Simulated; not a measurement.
Crystal: TaO3.

```
Ta O
1.0
     3.96034    0.00000    0.00000
     0.00000    3.96034    0.00000
     0.00000    0.00000    3.96034
Ta O
1 3
Direct
  0.50000 0.50000 0.50000
  0.50000 0.00000 0.50000
  0.50000 0.50000 0.00000
  0.00000 0.50000 0.50000
```

The cell comes from a database or a generator and needn't be the stable form of this composition.

```yaml
Program: an electronic-structure code
Task: single point
Functional: PBEsol
Potentials_or_basis: built-in PAW
Cutoff: "420 eV (not typed: the program's choice for these potentials)"
k_mesh: 7 × 7 × 7
Occupations: fermi-dirac, width 0.05 eV
Spin: no spin polarisation
```

On this cell: pressure -5.4 GPa; largest force zero by symmetry; band gap on the k mesh none (metal or under the smearing width).

The same run follows on a disturbed copy (atoms moved at random, drawn with an rms of 0.05 Å):

```xyz
4
Lattice="3.9603 0.0000 0.0000 0.0000 3.9603 0.0000 0.0000 0.0000 3.9603" Properties=species:S:1:pos:R:3 pbc="T T T"
Ta    1.9566    1.9850    1.9711
O     2.0316    0.0216    1.9757
O     2.0034    1.9578   -0.0100
O    -0.0170    2.0056    1.9884
```

Task: What changes?

Result: The energy (extrapolated to zero smearing) moves by +3.8 meV/atom; pressure -5.5 GPa; largest force 0.394 eV/Å; band gap on the k mesh none (metal or under the smearing width).

Forces in eV/Å, atoms in the order of the input:
```
Ta  -0.001  0.068 -0.009
O   -0.232 -0.220 -0.026
O   -0.157  0.139  0.094
O    0.389  0.013 -0.059
```

Stress tensor (GPa, compression positive):
```
-5.46  0.00  0.01
 0.00 -5.60 -0.01
 0.01 -0.01 -5.54
```

Caveats: an odd number of electrons without spin polarisation forces a metal; a magnetic or distorted state may lie lower; the PAW data sets come from PBE, with cores solved anew for the run's functional, which leaves a small shift of forces and pressure.

Timing: of two timed runs behind this (PBEsol single point; inputs of 4 atoms), the shorter took 2.6 s of wall time and the longer 18 s, on one thread of Intel Xeon at 2.3 GHz. Launch command: `dft run input.yaml --threads 1 --pin off --max-ram 3584MiB --backend cpu --events-out ev --progress --plain --runs-dir out`. The hosts were shared with other jobs. The program was a development build.
